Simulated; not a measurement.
**Rh: which structure is lowest**

Aim: relax 2 candidate structures of Rh by the same steps and rank them by energy.


Program: an electronic-structure code. Level of theory: DFT r2SCAN, scalar-relativistic, plane waves, PAW. These are calculated values, not measurements.

**1. The structure to begin with**

Symmetry: P6_3/mmc, No. 194, hexagonal system. Conventional cell: a = 2.731 Å, b = 2.731 Å, c = 4.428 Å, α = 90.00°, β = 90.00°, γ = 120.00°. Rh (site symmetry -6m2) has 12 Rh at 2.72 to 2.73 Å as nearest neighbours.

Structure file:

```xyz
2
Lattice="2.7310 0.0000 0.0000 -1.3655 2.3651 0.0000 0.0000 0.0000 4.4285" Properties=species:S:1:pos:R:3 pbc="T T T"
Rh    1.3655    0.7884    3.3214
Rh    0.0000    1.5767    1.1071
```

This is candidate A: structure listed in a database for this formula (P6_3/mmc, No. 194).

**2. Quick check of gap, pressure and forces (candidate A)**

File input.yaml:

```yaml
crystal:
  lattice:
    - [2.7309790422, 0.0, 0.0]
    - [-1.3654895211, 2.3650972278, 0.0]
    - [0.0, 0.0, 4.428489]
  atoms:
    - { symbol: Rh, position: [0.66666667, 0.33333333, 0.75] }
    - { symbol: Rh, position: [0.33333333, 0.66666667, 0.25] }
basis:
  ecutwfc: 500
kpoints:
  mp_grid: { grid: [9, 9, 4] }
hamiltonian:
  xc: r2scan
scf:
  occupations: { method: gaussian, width: 0.1 }
  lower_state_search: "off"
output:
  forces: true
  stress: true
  eigenvalues: true
```

Standard output (excerpt; [...] marks lines left out):

```text
Warning: RAYON_NUM_THREADS=1 ignored (pool sized by the plan → 1); use --threads N
[...]
Pseudopotentials: kind: paw
Pseudopotential: Rh, paw, valence charge 17, recommended cutoff 500 eV (meta_gga), Rh.paw
Functional definition: r2SCAN
[...]
Crystal: 2 atoms, lattice volume = 28.604 Å³
Basis set: ecut = 500 eV, 713 PW (Γ), exchange–correlation on 80×80×144 points (64 copies of the dense FFT grid, shifted against one another)
Bands: 21, of which v1, the nominal top of the filled ones, is band 17 counted from 1 (16 counted from 0)
Symmetry: 24 space group operations
Space group: P63/mmc (ITA 194), of the structure as read, at distance tolerance 3.1e-5 Å
k-points: 36 of 324
[...]
SCF iter   7: F=-12830.457085 eV  HF=-12830.457085 eV  |F-HF|=5.63e-8  |Δ(HF+E_count)|=   2.54e-7  Δρ=1.13e-5  dr2=3.18e-8  dr2_τ=1.12e-9  ethr=2.94e-10  ⟨swp⟩=5.4  Hψ=3050  notcnv=0
[...]
SCF converged after 7 iterations
Free energy (F): -12830.457085 eV
[...]
E sigma→0 (E₀):  -12830.451155 eV
Entropy (-TS):   -0.011860 eV (-5.930 meV/atom)
Fermi energy:    21.108662 eV
[...]
--- Forces (eV/Å), atoms counted from 1 ---
  atom   1  Rh     0.00000000     0.00000000    -0.00000000
  atom   2  Rh     0.00000000    -0.00000000     0.00000000
[...]
--- Stress (GPa, compression-positive) ---
       -9.710298      -0.000000      -0.000000
        0.000000      -9.710298      -0.000000
       -0.000000      -0.000000     -11.028027
  P = ⅓ Tr σ = -10.1495 GPa (-101.495 kbar)
--- Band table (eV; the first three rows and the last of 36) ---
[... band rows left out ...]
[...]
```

Wall time 2.5 s (1 thread of an x86-64 CPU, shared host); peak memory 0.4 GiB.

From the probe: pressure -10.1 GPa, largest force 0.00 eV/Å, gap on this mesh none (metal). With stress or forces this large, a rough relaxation on a coarse mesh goes ahead of the careful one.

**3. Coarse relaxation (candidate A)**

Edit input.yaml of step 2 so:

```diff
@@ -21 +21,6 @@
   eigenvalues: true
+relax:
+  adjacent_minimum: "off"
+  f_tol: 0.04
+  max_steps: 70
+  cell: { stress_tol: 0.4 }
```

Standard output:

```text
Warning: RAYON_NUM_THREADS=1 ignored (pool sized by the plan → 1); use --threads N
Engine: dft, x86_64-unknown-linux-gnu
[... 3 set-up lines as earlier in the session ...]
  parameter k0 = 0.174
  parameter k1 = 0.065
  parameter a1 = 4.9479
  exchange = r2scan_x(k0 = k0, k1 = k1, a1 = a1)
  correlation = r2scan_c
Crystal: 2 atoms, lattice volume = 28.604 Å³
Basis set: ecut = 500 eV, 713 PW (Γ), exchange–correlation on 80×80×144 points (64 copies of the dense FFT grid, shifted against one another)
Bands: 21, of which v1, the nominal top of the filled ones, is band 17 counted from 1 (16 counted from 0)
[... 2 set-up lines as earlier in the session ...]
k-points: 36 of 324
Non-local potential: Rh, projectors of the file, l = 0: 3, l = 1: 2, l = 2: 2, l = 3: 1
PAW form: soft (Blöchl's): semilocal exchange-correlation on the pseudo side does not see the compensation charge
PAW frozen core: Rh, regenerated for the run's functional (the file was generated under x = pbe(κ = 0.804, μ = 0.2195149727645171), c = pbe(β = 0.06672455060314922))
PAW one-centre angular grid: Rh, 590 points (default); XC on 160 Gauss nodes
Initial density: superposition of atomic densities (neutral atoms: chi_scale 0, normalization atom), corrected by the library's trained network
Initial wavefunctions: pseudopotential atomic-orbital guess
Functional: x = r2scan, c = r2scan; τ floored in thin density (d = 2e-4 eV/Å³)
SCF iter   1: F=-12830.453895 eV  HF=-12830.434945 eV  |F-HF|=1.90e-2  |Δ(HF+E_count)|=         —  Δρ=1.24e-2  dr2=9.30e-3  dr2_τ=1.10e-2  ethr=1.77e-3  ⟨swp⟩=4.9  Hψ=3216  notcnv=0
preconditioner: auto → none  [metal: Δε(μ)=0.089 eV  Ē_g=7.644 eV  σ=0.100 eV  W_gap=0.44  n_scr=8 (ndim 8)  ℏωp=29.5 eV  f_vac=0.000  D(μ)=2.37/eV (n_scr^D=22)  sad-step TF]
SCF iter   2: F=-12830.456598 eV  HF=-12830.454981 eV  |F-HF|=1.62e-3  |Δ(HF+E_count)|=   2.00e-2  Δρ=7.22e-3  dr2=4.05e-3  dr2_τ=4.74e-4  ethr=2.73e-5  ⟨swp⟩=2.0  Hψ=1586  notcnv=0  defer=2
SCF iter   3: F=-12830.456463 eV  HF=-12830.457309 eV  |F-HF|=8.45e-4  |Δ(HF+E_count)|=   2.33e-3  Δρ=2.22e-3  dr2=1.22e-3  dr2_τ=1.45e-4  ethr=1.19e-5  ⟨swp⟩=2.0  Hψ=1231  notcnv=0  defer=2
SCF iter   4: F=-12830.457075 eV  HF=-12830.457034 eV  |F-HF|=4.03e-5  |Δ(HF+E_count)|=   2.75e-4  Δρ=4.17e-4  dr2=1.24e-5  dr2_τ=1.29e-5  ethr=3.60e-6  ⟨swp⟩=2.9  Hψ=1498  notcnv=0  defer=2
SCF iter   5: F=-12830.457082 eV  HF=-12830.457070 eV  |F-HF|=1.21e-5  |Δ(HF+E_count)|=   3.54e-5  Δρ=1.57e-4  dr2=2.14e-6  dr2_τ=4.57e-7  ethr=3.66e-8  ⟨swp⟩=2.2  Hψ=1223  notcnv=0  defer=2
SCF iter   6: F=-12830.457085 eV  HF=-12830.457085 eV  |F-HF|=2.36e-7  |Δ(HF+E_count)|=   1.54e-5  Δρ=2.69e-5  dr2=1.14e-7  dr2_τ=1.09e-8  ethr=6.29e-9  ⟨swp⟩=2.0  Hψ=1295  notcnv=0  defer=2
SCF iter   7: F=-12830.457085 eV  HF=-12830.457085 eV  |F-HF|=5.63e-8  |Δ(HF+E_count)|=   2.54e-7  Δρ=1.13e-5  dr2=3.18e-8  dr2_τ=1.12e-9  ethr=2.94e-10  ⟨swp⟩=5.4  Hψ=3050  notcnv=0
SCF 1 converged in 7 iterations: F = -12830.457085 eV  dr2 = 3.18e-8
relax step   1: F+E_penalty+E_count = -12830.45708532 eV  Δ(F+E_penalty+E_count) = +0.000e0 eV  max|allowed force component| = 3.932e-17 eV/Å  Δτ_max = 0.0000 Å  P = -10.150 GPa  Ω = 28.604 Å³  (7 SCF iters, dr2 threshold 1.00e-7 eV, accepted)
Crystal: 2 atoms, lattice volume = 26.327 Å³
Basis set: ecut = 500 eV, 687 PW (Γ), exchange–correlation on 80×80×144 points (64 copies of the dense FFT grid, shifted against one another)
Initial density: handed on by an earlier stage of this run
Initial wavefunctions: those handed on with the density
iter 1 solved again at ethr=9.80e-5 eV; its pass at ethr=3.10e-3 eV (dr2=3.33e-2 eV) is discarded
SCF iter   1: F=-12830.420570 eV  HF=-12830.071994 eV  |F-HF|=3.49e-1  |Δ(HF+E_count)|=         —  Δρ=1.16e-2  dr2=3.38e-2  dr2_τ=4.23e-1  ethr=9.80e-5  ⟨swp⟩=1.0  Hψ=4336  notcnv=0
preconditioner: auto → none  [metal: Δε(μ)=0.024 eV  Ē_g=8.441 eV  σ=0.100 eV  W_gap=0.13  n_scr=8 (ndim 8)  ℏωp=30.7 eV  f_vac=0.000  D(μ)=1.78/eV (n_scr^D=22)]
SCF iter   2: F=-12830.442407 eV  HF=-12830.451471 eV  |F-HF|=9.06e-3  |Δ(HF+E_count)|=   3.79e-1  Δρ=7.76e-3  dr2=1.21e-2  dr2_τ=1.92e-3  ethr=9.80e-5  ⟨swp⟩=2.0  Hψ=1640  notcnv=0
SCF iter   3: F=-12830.447942 eV  HF=-12830.448052 eV  |F-HF|=1.11e-4  |Δ(HF+E_count)|=   3.42e-3  Δρ=2.27e-3  dr2=6.62e-4  dr2_τ=1.23e-4  ethr=3.55e-5  ⟨swp⟩=2.3  Hψ=1440  notcnv=0
SCF iter   4: F=-12830.448140 eV  HF=-12830.448285 eV  |F-HF|=1.45e-4  |Δ(HF+E_count)|=   2.32e-4  Δρ=9.70e-4  dr2=2.38e-4  dr2_τ=9.48e-6  ethr=1.95e-6  ⟨swp⟩=2.0  Hψ=1430  notcnv=0
SCF iter   5: F=-12830.448213 eV  HF=-12830.448249 eV  |F-HF|=3.57e-5  |Δ(HF+E_count)|=   3.59e-5  Δρ=4.75e-4  dr2=5.68e-5  dr2_τ=1.81e-6  ethr=7.00e-7  ⟨swp⟩=2.0  Hψ=1206  notcnv=0
SCF iter   6: F=-12830.448233 eV  HF=-12830.448241 eV  |F-HF|=7.10e-6  |Δ(HF+E_count)|=   8.21e-6  Δρ=2.10e-4  dr2=1.10e-5  dr2_τ=3.91e-7  ethr=1.67e-7  ⟨swp⟩=2.0  Hψ=1067  notcnv=0
SCF iter   7: F=-12830.448237 eV  HF=-12830.448238 eV  |F-HF|=7.77e-7  |Δ(HF+E_count)|=   2.40e-6  Δρ=6.99e-5  dr2=1.20e-6  dr2_τ=4.60e-8  ethr=3.24e-8  ⟨swp⟩=2.6  Hψ=1212  notcnv=0
SCF iter   8: F=-12830.448238 eV  HF=-12830.448238 eV  |F-HF|=5.24e-8  |Δ(HF+E_count)|=   2.80e-7  Δρ=1.81e-5  dr2=8.00e-8  dr2_τ=3.34e-9  ethr=5.88e-10  ⟨swp⟩=3.0  Hψ=3091  notcnv=0
SCF 2 converged in 8 iterations: F = -12830.448238 eV  dr2 = 8.00e-8
relax step   2: F+E_penalty+E_count = -12830.44823783 eV  Δ(F+E_penalty+E_count) = +8.847e-3 eV  max|allowed force component| = 1.272e-17 eV/Å  Δτ_max = 0.0000 Å  P = +13.508 GPa  Ω = 26.327 Å³  energy of the carried Pulay correction = +5.683e-4 eV  (8 SCF iters, dr2 threshold 2.00e-7 eV, rejected (line search))
Crystal: 2 atoms, lattice volume = 27.581 Å³
Basis set: ecut = 500 eV, 699 PW (Γ), exchange–correlation on 80×80×144 points (64 copies of the dense FFT grid, shifted against one another)
iter 1 solved again at ethr=6.64e-5 eV; its pass at ethr=3.10e-3 eV (dr2=2.26e-2 eV) is discarded
SCF iter   1: F=-12830.473108 eV  HF=-12830.352002 eV  |F-HF|=1.21e-1  |Δ(HF+E_count)|=         —  Δρ=9.18e-3  dr2=2.29e-2  dr2_τ=1.38e-1  ethr=6.64e-5  ⟨swp⟩=1.0  Hψ=4286  notcnv=0
preconditioner: auto → none  [metal: Δε(μ)=0.064 eV  Ē_g=7.929 eV  σ=0.100 eV  W_gap=0.32  n_scr=8 (ndim 8)  ℏωp=30.0 eV  f_vac=0.000  D(μ)=2.37/eV (n_scr^D=34)]
SCF iter   2: F=-12830.486706 eV  HF=-12830.499012 eV  |F-HF|=1.23e-2  |Δ(HF+E_count)|=   1.47e-1  Δρ=8.27e-3  dr2=1.58e-2  dr2_τ=2.06e-3  ethr=6.64e-5  ⟨swp⟩=2.0  Hψ=1614  notcnv=0
SCF iter   3: F=-12830.493596 eV  HF=-12830.494614 eV  |F-HF|=1.02e-3  |Δ(HF+E_count)|=   4.40e-3  Δρ=2.74e-3  dr2=1.50e-3  dr2_τ=1.51e-4  ethr=4.64e-5  ⟨swp⟩=2.2  Hψ=1373  notcnv=0
SCF iter   4: F=-12830.494146 eV  HF=-12830.494395 eV  |F-HF|=2.50e-4  |Δ(HF+E_count)|=   2.19e-4  Δρ=1.17e-3  dr2=3.64e-4  dr2_τ=1.53e-5  ethr=4.40e-6  ⟨swp⟩=2.0  Hψ=1407  notcnv=0
SCF iter   5: F=-12830.494257 eV  HF=-12830.494331 eV  |F-HF|=7.37e-5  |Δ(HF+E_count)|=   6.47e-5  Δρ=6.40e-4  dr2=1.09e-4  dr2_τ=3.25e-6  ethr=1.07e-6  ⟨swp⟩=1.2  Hψ=972  notcnv=0
SCF iter   6: F=-12830.494289 eV  HF=-12830.494311 eV  |F-HF|=2.22e-5  |Δ(HF+E_count)|=   1.99e-5  Δρ=3.50e-4  dr2=3.23e-5  dr2_τ=1.15e-6  ethr=3.20e-7  ⟨swp⟩=1.1  Hψ=918  notcnv=0
SCF iter   7: F=-12830.494298 eV  HF=-12830.494304 eV  |F-HF|=6.67e-6  |Δ(HF+E_count)|=   6.50e-6  Δρ=1.91e-4  dr2=9.59e-6  dr2_τ=3.74e-7  ethr=9.49e-8  ⟨swp⟩=1.0  Hψ=900  notcnv=0
SCF iter   8: F=-12830.494305 eV  HF=-12830.494305 eV  |F-HF|=7.88e-7  |Δ(HF+E_count)|=   1.07e-6  Δρ=6.55e-5  dr2=1.13e-6  dr2_τ=4.52e-8  ethr=2.82e-8  ⟨swp⟩=2.3  Hψ=1249  notcnv=0
SCF iter   9: F=-12830.494303 eV  HF=-12830.494303 eV  |F-HF|=1.72e-8  |Δ(HF+E_count)|=   2.91e-6  Δρ=9.73e-6  dr2=2.43e-8  dr2_τ=9.08e-10  ethr=3.32e-9  ⟨swp⟩=2.0  Hψ=1066  notcnv=0
SCF iter  10: F=-12830.494303 eV  HF=-12830.494303 eV  |F-HF|=3.64e-12  |Δ(HF+E_count)|=   6.17e-9  Δρ=4.98e-7  dr2=1.52e-11  dr2_τ=2.01e-11  ethr=3.76e-12  ⟨swp⟩=3.0  Hψ=3268  notcnv=0
SCF 3 converged in 10 iterations: F = -12830.494303 eV  dr2 = 1.52e-11
relax step   3: F+E_penalty+E_count = -12830.49430258 eV  Δ(F+E_penalty+E_count) = -3.722e-2 eV  max|allowed force component| = 3.585e-17 eV/Å  Δτ_max = 0.0000 Å  P = -0.993 GPa  Ω = 27.581 Å³  energy of the carried Pulay correction = +2.497e-4 eV  (10 SCF iters, accepted)
Crystal: 2 atoms, lattice volume = 27.474 Å³
iter 1 solved again at ethr=4.07e-7 eV; its pass at ethr=3.10e-3 eV (dr2=1.38e-4 eV) is discarded
SCF iter   1: F=-12830.494522 eV  HF=-12830.493656 eV  |F-HF|=8.66e-4  |Δ(HF+E_count)|=         —  Δρ=7.04e-4  dr2=1.33e-4  dr2_τ=9.49e-4  ethr=4.07e-7  ⟨swp⟩=2.0  Hψ=3938  notcnv=0
preconditioner: auto → none  [metal: Δε(μ)=0.085 eV  Ē_g=8.001 eV  σ=0.100 eV  W_gap=0.41  n_scr=8 (ndim 8)  ℏωp=30.1 eV  f_vac=0.000  D(μ)=2.20/eV (n_scr^D=22)]
SCF iter   2: F=-12830.494603 eV  HF=-12830.494663 eV  |F-HF|=5.96e-5  |Δ(HF+E_count)|=   1.01e-3  Δρ=5.83e-4  dr2=7.67e-5  dr2_τ=1.05e-5  ethr=3.92e-7  ⟨swp⟩=2.0  Hψ=1338  notcnv=0
SCF iter   3: F=-12830.494637 eV  HF=-12830.494641 eV  |F-HF|=3.71e-6  |Δ(HF+E_count)|=   2.16e-5  Δρ=1.82e-4  dr2=6.06e-6  dr2_τ=6.83e-7  ethr=2.26e-7  ⟨swp⟩=2.1  Hψ=1060  notcnv=0
SCF iter   4: F=-12830.494639 eV  HF=-12830.494640 eV  |F-HF|=9.78e-7  |Δ(HF+E_count)|=   5.54e-7  Δρ=7.50e-5  dr2=1.49e-6  dr2_τ=5.95e-8  ethr=1.78e-8  ⟨swp⟩=2.0  Hψ=1258  notcnv=0
SCF iter   5: F=-12830.494640 eV  HF=-12830.494640 eV  |F-HF|=2.96e-7  |Δ(HF+E_count)|=   2.32e-7  Δρ=4.11e-5  dr2=4.50e-7  dr2_τ=1.33e-8  ethr=4.39e-9  ⟨swp⟩=1.4  Hψ=890  notcnv=0
SCF iter   6: F=-12830.494640 eV  HF=-12830.494640 eV  |F-HF|=8.57e-8  |Δ(HF+E_count)|=   7.72e-8  Δρ=2.19e-5  dr2=1.27e-7  dr2_τ=4.36e-9  ethr=5.88e-10  ⟨swp⟩=3.8  Hψ=2261  notcnv=0
SCF 4 converged in 6 iterations: F = -12830.494640 eV  dr2 = 1.27e-7
relax step   4: F+E_penalty+E_count = -12830.49464005 eV  Δ(F+E_penalty+E_count) = -3.375e-4 eV  max|allowed force component| = 4.163e-17 eV/Å  Δτ_max = 0.0000 Å  P = +0.091 GPa  Ω = 27.474 Å³  energy of the carried Pulay correction = +2.763e-4 eV  (6 SCF iters, dr2 threshold 2.00e-7 eV, accepted)
Basis set: ecut = 500 eV, 699 PW (Γ), exchange–correlation on 80×80×128 points (64 copies of the dense FFT grid, shifted against one another)
Initial wavefunctions: pseudopotential atomic-orbital guess (no wavefunctions were taken with the density)
iter 1 solved again at ethr=2.45e-8 eV; its pass at ethr=3.10e-3 eV (dr2=8.33e-6 eV) is discarded
SCF iter   1: F=-12830.494412 eV  HF=-12830.494412 eV  |F-HF|=1.50e-7  |Δ(HF+E_count)|=         —  Δρ=7.91e-5  dr2=2.95e-7  dr2_τ=2.14e-6  ethr=2.45e-8  ⟨swp⟩=3.8  Hψ=5826  notcnv=0
preconditioner: auto → none  [metal: Δε(μ)=0.085 eV  Ē_g=7.998 eV  σ=0.100 eV  W_gap=0.41  n_scr=8 (ndim 8)  ℏωp=30.1 eV  f_vac=0.000  D(μ)=2.22/eV (n_scr^D=22)]
SCF iter   2: F=-12830.494414 eV  HF=-12830.494414 eV  |F-HF|=3.92e-8  |Δ(HF+E_count)|=   1.60e-6  Δρ=3.77e-5  dr2=5.12e-8  dr2_τ=3.98e-8  ethr=8.69e-10  ⟨swp⟩=2.6  Hψ=1148  notcnv=0
SCF iter   3: F=-12830.494414 eV  HF=-12830.494414 eV  |F-HF|=3.40e-9  |Δ(HF+E_count)|=   4.40e-8  Δρ=9.51e-6  dr2=1.08e-8  dr2_τ=2.83e-9  ethr=1.51e-10  ⟨swp⟩=2.9  Hψ=1356  notcnv=0
SCF iter   4: F=-12830.494414 eV  HF=-12830.494414 eV  |F-HF|=2.93e-10  |Δ(HF+E_count)|=  7.17e-10  Δρ=1.34e-6  dr2=7.56e-11  dr2_τ=1.05e-10  ethr=3.76e-12  ⟨swp⟩=3.0  Hψ=3024  notcnv=0
SCF 5 converged in 4 iterations: F = -12830.494414 eV  dr2 = 7.56e-11
relax step   5: F+E_penalty+E_count = -12830.49441385 eV  Δ(F+E_penalty+E_count) = +2.262e-4 eV  max|allowed force component| = 4.857e-17 eV/Å  Δτ_max = 0.0000 Å  P = +0.078 GPa  Ω = 27.474 Å³  stress off target by 8.08e-2 GPa  SCF on the basis re-selected at this cell (its energy is not comparable with the rows above)  (4 SCF iters)
basis re-selected at this cell: Δ(F+E_penalty+E_count) = +2.262e-4 eV, ΔP = -0.012 GPa vs the last step (what re-selecting the basis moved, of the pressure what is left beyond the Pulay correction that the steps carried, after the strain that the cell walked since its last selection, with what the two solves' SCF thresholds leave and, on support functions, any second-order correction that the steps lacked; it is no measure of the basis error at this ecutwfc). The dense FFT grid was sized anew with the basis: this SCF ran on 20×20×32 points, the steps before it on 20×20×36, so part of this shift can come from that change (see relax.cell in the input reference). This SCF's stress stands 8.08e-2 GPa from its target on what of the cell is left free (relax.cell.stress_tol is 4.00e-1 GPa) and its largest allowed force component is 4.86e-17 eV/Å (relax.f_tol is 4.00e-2 eV/Å): within both
SCF converged after 4 iterations
Free energy (F): -12830.494414 eV
Harris-Foulkes:  -12830.494414 eV  (|F-HF|=2.93e-10)
Internal energy: -12830.483325 eV  (E = F + TS)
E sigma→0 (E₀):  -12830.488870 eV
Entropy (-TS):   -0.011089 eV (-5.544 meV/atom)
Fermi energy:    22.242282 eV
--- Per-component energies (eV) ---
  E_band       = -203.931127
  E_kinetic    = 1146.468541
  E_local      = -3127.049649  (includes V_loc(G=0)·N_el)
  E_nonlocal   = 710.732909
  E_hartree    = 1100.567876
  E_xc         = -433.628906
  E_vxc        = -628.310878  (∫ρ·V_xc dr)
  E_paw        = -7208.411326  (= ΣΔE_a)
  E_vpaw       = -549.431567  (= ΣTr[D̂ρ^β])
  E_aug_tail   = 0.001292  (compensation charges beyond the density's cutoff)
  E_vtau       = 42.522691  (kinetic-family band-sum trace: ∫τ·v_τ [+ j·A + Jᵃ·Aᵃ] dr)
  E_ewald      = -5018.424143
  E_core_change = -0.739919  (= ΣΔE_core)
  E_smearing   = -0.011089  (= −TS)
  E_closure    = 0.000000  (closes the sum)
  Σ components = -12830.494414   (vs F -12830.494414, Δ=0.00e0)
--- Forces (eV/Å), atoms counted from 1 ---
  atom   1  Rh     0.00000000    -0.00000000    -0.00000000
  atom   2  Rh    -0.00000000     0.00000000     0.00000000
  max |Σ_I F_I| component: 4.63e-18 eV/Å
--- Stress (GPa, compression-positive) ---
        0.080814       0.000000       0.000000
        0.000000       0.080814      -0.000000
        0.000000      -0.000000       0.073478
  P = ⅓ Tr σ = 0.0784 GPa (0.784 kbar)
--- Band table (eV; the first three rows and the last of 36) ---
  k-point 0: bands = ["-58.9066", "-58.7775", "-26.3415", "-25.6571", "-25.6571", "-25.5429", "-25.5429", "-25.5426", "14.0670", "15.8966", "19.1061", "19.1684", "19.1684", "19.7056", "19.7056", "20.3200", "20.3200", "22.4618", "22.4618", "23.2269", "31.4389"]
  k-point 1: bands = ["-58.8878", "-58.7965", "-26.2280", "-25.6632", "-25.6404", "-25.6404", "-25.5597", "-25.5597", "14.7058", "16.0578", "18.8860", "18.9916", "18.9916", "19.4411", "19.4411", "20.9200", "20.9200", "21.2702", "22.3859", "22.3859", "34.1732"]
  k-point 2: bands = ["-58.8423", "-58.8423", "-25.9492", "-25.9492", "-25.6002", "-25.6002", "-25.6002", "-25.6002", "15.9406", "15.9406", "19.0295", "19.0295", "19.0494", "19.0494", "19.0494", "19.0494", "21.8594", "21.8594", "21.8594", "21.8594", "37.7779"]
  k-point 35: bands = ["-58.7536", "-58.7536", "-26.1709", "-26.1709", "-26.0007", "-26.0007", "-25.6859", "-25.6859", "17.2906", "17.2906", "17.8871", "17.8871", "19.0670", "19.0670", "20.3854", "20.3854", "22.5382", "22.5382", "30.2525", "30.2525", "32.4015"]
--- Relaxed structure (4 steps of the walk, 3 accepted, 1 SCFs on fresh bases) ---
  F+E_penalty+E_count = -12830.49441385 eV   max|allowed force component| = 4.857e-17 eV/Å   (the final SCF, on the basis selected at the relaxed cell)
  cell:  # Å, volume = 27.4738 Å³
    - [2.697493309972921, 0.0, -4.012927615316038e-34]
    - [-1.3487466549864604, 2.3360977329751207, -1.2153169809542729e-18]
    - [-6.5072655364327925e-34, -2.275601112067003e-18, 4.359807890789568]
  atoms:
    - { symbol: Rh, position: [0.6666666666666667, 0.33333333333333337, 0.75] }
    - { symbol: Rh, position: [0.33333333333333337, 0.6666666666666667, 0.25] }
```

Wall time 8.9 s (1 thread of an x86-64 CPU, shared host); peak memory 0.43 GiB.

The steps of the relaxation:

| step | E - E(step 1) (eV/cell) | largest force component (eV/Å) | pressure (GPa) | volume (Å³) |
| --- | --- | --- | --- | --- |
| 1 | 0.0000 | 0.0000 | -10.15 | 28.60 |
| 2 | 0.0088 | 0.0000 | 13.51 | 26.33 |
| 3 | -0.0372 | 0.0000 | -0.99 | 27.58 |
| 4 | -0.0376 | 0.0000 | 0.09 | 27.47 |
| 5 | -0.0373 | 0.0000 | 0.08 | 27.47 |

Step 1 is the start. Step 5 repeats the geometry before it on a plane-wave basis chosen anew for that cell, so its energy need not be comparable with the rows above. The walk judges its steps with a correction for the finite basis (Pulay term) that this column leaves out, so accepted steps can climb here and lower ones be refused.

|  | before | after | change |
| --- | --- | --- | --- |
| a (Å) | 2.731 | 2.697 | -1.2 % |
| b (Å) | 2.731 | 2.697 | -1.2 % |
| c (Å) | 4.428 | 4.360 | -1.6 % |
| volume (Å³/atom) | 14.30 | 13.74 | -4.0 % |
| shortest distance (Å) | 2.718 | 2.679 | -1.4 % |
| space group (0.01 Å) | P6_3/mmc | P6_3/mmc | same |

The run keeps the 24 symmetry operations of the start, so it could not have lowered the symmetry.

(Continued in part 2 of 3.)
